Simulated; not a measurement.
**Molecular dynamics of Ti8H3CO16**

input.yaml

```yaml
accuracy: low
crystal:
  lattice:
    - [6.497039, 0.0, 0.0]
    - [0.0, 5.9178, 0.0]
    - [0.0, 0.0, 19.234664]
  atoms:
    - { symbol: Ti, position: [0.0, 0.0, 0.0519895] }
    - { symbol: Ti, position: [0.5, 0.25, 0.0519895] }
    - { symbol: O, position: [1.0, 0.0, 0.1552481] }
    - { symbol: O, position: [0.1943, 0.25, 0.0519895] }
    - { symbol: O, position: [0.5, 0.0, 0.1176197] }
    - { symbol: O, position: [0.8057, 0.25, 0.0519895] }
    - { symbol: Ti, position: [0.5, 0.0, 0.2208783] }
    - { symbol: Ti, position: [1.0, 0.25, 0.2208783] }
    - { symbol: O, position: [0.5, 0.0, 0.3241369] }
    - { symbol: O, position: [0.6943, 0.25, 0.2208783] }
    - { symbol: O, position: [0.0, 0.0, 0.2865085] }
    - { symbol: O, position: [0.3057, 0.25, 0.2208783] }
    - { symbol: Ti, position: [0.0, 0.5, 0.0519895] }
    - { symbol: Ti, position: [0.5, 0.75, 0.0519895] }
    - { symbol: O, position: [1.0, 0.5, 0.1552481] }
    - { symbol: O, position: [0.1943, 0.75, 0.0519895] }
    - { symbol: O, position: [0.5, 0.5, 0.1176197] }
    - { symbol: O, position: [0.8057, 0.75, 0.0519895] }
    - { symbol: Ti, position: [0.5, 0.5, 0.2208783] }
    - { symbol: Ti, position: [1.0, 0.75, 0.2208783] }
    - { symbol: O, position: [0.5, 0.5, 0.3241369] }
    - { symbol: O, position: [0.6943, 0.75, 0.2208783] }
    - { symbol: O, position: [0.0, 0.5, 0.2865085] }
    - { symbol: O, position: [0.3057, 0.75, 0.2208783] }
    - { symbol: C, position: [0.2400163, 0.2636726, 0.4229024], spin: 1.0 }
    - { symbol: H, position: [0.0819498, 0.2503194, 0.4416186] }
    - { symbol: H, position: [0.3303264, 0.1204636, 0.4416186] }
    - { symbol: H, position: [0.3093074, 0.4203645, 0.4416186] }
magnetization:
  spin_polarized: true
basis:
  ecutwfc: 420.0
kpoints:
  mp_grid: { grid: [2, 2, 1] }
hamiltonian:
  xc: pbe
  pseudopotentials: { kind: paw, paw: { folder: soft_1 } }
scf:
  occupations: { method: fermi_dirac, width: 0.02 }
  lower_state_search: "off"
md:
  timestep: 0.75
  n_steps: 140
  ensemble: nve
  initial_velocities: zero
  seed: 708837
  initial_site_velocities:
    - { site: 24, velocity: [0.00775, 0.0, -0.021292] }
    - { site: 25, velocity: [0.00775, 0.0, -0.021292] }
    - { site: 26, velocity: [0.00775, 0.0, -0.021292] }
    - { site: 27, velocity: [0.00775, 0.0, -0.021292] }
  constraints: [{ sites: [0, 1, 3, 4, 5, 12, 13, 15, 16, 17] }]
```

Command:

```bash
$ dft run input.yaml --threads 4 --pin off --max-ram 10240MiB --backend cpu --events-out ev --progress --plain --runs-dir out
```

It starts from an unrelaxed structure (largest force component 5.30 eV/Å).

Output, in part (step lines):

```
md step     0: t =     0.00 fs  T =   171.9 K  F+E_penalty+E_count = -29389.43112029 eV  E_kin = 0.400017 eV  conserved = -29389.03110374 eV  (61 SCF iters)
md step     1: t =     0.75 fs  T =   186.1 K  F+E_penalty+E_count = -29389.46418937 eV  E_kin = 0.433011 eV  conserved = -29389.03117857 eV  (19 SCF iters)
md step     2: t =     1.50 fs  T =   221.8 K  F+E_penalty+E_count = -29389.54745695 eV  E_kin = 0.516044 eV  conserved = -29389.03141342 eV  (18 SCF iters)
md step     3: t =     2.25 fs  T =   277.4 K  F+E_penalty+E_count = -29389.67719805 eV  E_kin = 0.645415 eV  conserved = -29389.03178275 eV  (27 SCF iters)
md step     4: t =     3.00 fs  T =   350.4 K  F+E_penalty+E_count = -29389.84756247 eV  E_kin = 0.815315 eV  conserved = -29389.03224780 eV  (25 SCF iters)
md step     5: t =     3.75 fs  T =   437.7 K  F+E_penalty+E_count = -29390.05117995 eV  E_kin = 1.018415 eV  conserved = -29389.03276539 eV  (25 SCF iters)
md step     6: t =     4.50 fs  T =   535.8 K  F+E_penalty+E_count = -29390.27985737 eV  E_kin = 1.246565 eV  conserved = -29389.03329190 eV  (26 SCF iters)
md step     7: t =     5.25 fs  T =   641.0 K  F+E_penalty+E_count = -29390.52527301 eV  E_kin = 1.491482 eV  conserved = -29389.03379069 eV  (28 SCF iters)
[... lines left out ...]
```

The steps, from the saved trajectory:

```json
{"time (fs)": "0", "T (K)": "172", "potential energy less start (eV)": "0.000", "conserved less start (meV/atom)": "0.00"}
{"time (fs)": "3", "T (K)": "350", "potential energy less start (eV)": "-0.416", "conserved less start (meV/atom)": "-0.04"}
{"time (fs)": "6", "T (K)": "750", "potential energy less start (eV)": "-1.348", "conserved less start (meV/atom)": "-0.11"}
{"time (fs)": "9", "T (K)": "1171", "potential energy less start (eV)": "-2.329", "conserved less start (meV/atom)": "-0.17"}
{"time (fs)": "12", "T (K)": "1464", "potential energy less start (eV)": "-3.013", "conserved less start (meV/atom)": "-0.20"}
{"time (fs)": "15", "T (K)": "1552", "potential energy less start (eV)": "-3.217", "conserved less start (meV/atom)": "-0.17"}
{"time (fs)": "18", "T (K)": "1509", "potential energy less start (eV)": "-3.197", "conserved less start (meV/atom)": "-3.08"}
{"time (fs)": "21", "T (K)": "1402", "potential energy less start (eV)": "-2.949", "conserved less start (meV/atom)": "-3.09"}
{"time (fs)": "24", "T (K)": "1311", "potential energy less start (eV)": "-2.736", "conserved less start (meV/atom)": "-3.08"}
{"time (fs)": "27", "T (K)": "1310", "potential energy less start (eV)": "-2.734", "conserved less start (meV/atom)": "-3.09"}
{"time (fs)": "30", "T (K)": "1432", "potential energy less start (eV)": "-3.018", "conserved less start (meV/atom)": "-3.06"}
{"time (fs)": "33", "T (K)": "1748", "potential energy less start (eV)": "-3.767", "conserved less start (meV/atom)": "-3.57"}
{"time (fs)": "36", "T (K)": "2208", "potential energy less start (eV)": "-4.841", "conserved less start (meV/atom)": "-3.68"}
{"time (fs)": "39", "T (K)": "2503", "potential energy less start (eV)": "-5.528", "conserved less start (meV/atom)": "-3.76"}
{"time (fs)": "42", "T (K)": "2399", "potential energy less start (eV)": "-5.289", "conserved less start (meV/atom)": "-3.86"}
{"time (fs)": "45", "T (K)": "1740", "potential energy less start (eV)": "-3.755", "conserved less start (meV/atom)": "-3.81"}
{"time (fs)": "48", "T (K)": "1710", "potential energy less start (eV)": "-3.699", "conserved less start (meV/atom)": "-4.30"}
{"time (fs)": "51", "T (K)": "2646", "potential energy less start (eV)": "-5.898", "conserved less start (meV/atom)": "-5.07"}
{"time (fs)": "54", "T (K)": "2173", "potential energy less start (eV)": "-4.757", "conserved less start (meV/atom)": "-3.60"}
{"time (fs)": "57", "T (K)": "1751", "potential energy less start (eV)": "-3.778", "conserved less start (meV/atom)": "-3.75"}
{"time (fs)": "60", "T (K)": "1276", "potential energy less start (eV)": "-2.650", "conserved less start (meV/atom)": "-2.88"}
{"time (fs)": "63", "T (K)": "1278", "potential energy less start (eV)": "-2.673", "conserved less start (meV/atom)": "-3.60"}
{"time (fs)": "66", "T (K)": "1471", "potential energy less start (eV)": "-3.119", "conserved less start (meV/atom)": "-3.46"}
{"time (fs)": "69", "T (K)": "2068", "potential energy less start (eV)": "-4.526", "conserved less start (meV/atom)": "-4.07"}
{"time (fs)": "72", "T (K)": "2859", "potential energy less start (eV)": "-6.378", "conserved less start (meV/atom)": "-4.46"}
{"time (fs)": "75", "T (K)": "3232", "potential energy less start (eV)": "-7.247", "conserved less start (meV/atom)": "-4.55"}
{"time (fs)": "78", "T (K)": "2192", "potential energy less start (eV)": "-4.832", "conserved less start (meV/atom)": "-4.71"}
{"time (fs)": "81", "T (K)": "2482", "potential energy less start (eV)": "-5.544", "conserved less start (meV/atom)": "-6.04"}
{"time (fs)": "84", "T (K)": "2510", "potential energy less start (eV)": "-5.554", "conserved less start (meV/atom)": "-4.10"}
{"time (fs)": "87", "T (K)": "2015", "potential energy less start (eV)": "-4.404", "conserved less start (meV/atom)": "-4.10"}
{"time (fs)": "90", "T (K)": "1734", "potential energy less start (eV)": "-3.744", "conserved less start (meV/atom)": "-3.89"}
{"time (fs)": "93", "T (K)": "1532", "potential energy less start (eV)": "-3.274", "conserved less start (meV/atom)": "-3.87"}
{"time (fs)": "96", "T (K)": "1217", "potential energy less start (eV)": "-2.542", "conserved less start (meV/atom)": "-3.95"}
{"time (fs)": "99", "T (K)": "1056", "potential energy less start (eV)": "-2.182", "conserved less start (meV/atom)": "-4.46"}
{"time (fs)": "102", "T (K)": "1090", "potential energy less start (eV)": "-2.267", "conserved less start (meV/atom)": "-4.63"}
{"time (fs)": "105", "T (K)": "1325", "potential energy less start (eV)": "-2.788", "conserved less start (meV/atom)": "-3.74"}
```

All steps were run. The conserved energy wandered by up to 6.0 meV per atom (net -3.7 meV per atom), which is poor conservation. A run of 0.1 ps of so small a system gives no equilibrium averages. Limits of this set-up: coarse k mesh, thin slab, slab without dipole correction, a typed lattice constant that wasn't relaxed here, low accuracy level.

Mean squared displacements from the first frame to the last: Ti 0.04 Å², O 0.08 Å², C 2.93 Å², H 4.61 Å².

Last frame:

```xyz
28
Lattice="6.4970 0.0000 0.0000 0.0000 5.9178 0.0000 0.0000 0.0000 19.2347" Properties=species:S:1:pos:R:3
Ti 0.000 0.000 1.000
Ti 3.248 1.479 1.000
O 6.506 0.018 2.650
O 1.262 1.479 1.000
O 3.248 0.000 2.262
O 5.235 1.479 1.000
Ti 3.262 -0.033 4.669
Ti 6.477 1.468 4.330
O 3.691 -0.246 6.327
O 4.464 1.533 4.646
O -0.021 0.016 5.548
O 2.076 1.362 4.709
Ti 0.000 2.959 1.000
Ti 3.248 4.438 1.000
O 6.511 2.928 2.697
O 1.262 4.438 1.000
O 3.248 2.959 2.262
O 5.235 4.438 1.000
Ti 3.251 2.877 4.560
Ti 6.532 4.412 4.456
O 3.137 3.061 6.305
O 4.525 4.182 4.466
O 0.111 2.871 5.492
O 2.091 4.410 4.662
C 1.513 3.040 7.276
H 1.561 2.343 8.064
H 3.128 -1.235 6.626
H 1.423 4.032 7.563
```

The run took 53 min on 4 threads of Arm Neoverse V2, with other jobs on the host, peak memory 3 GiB.
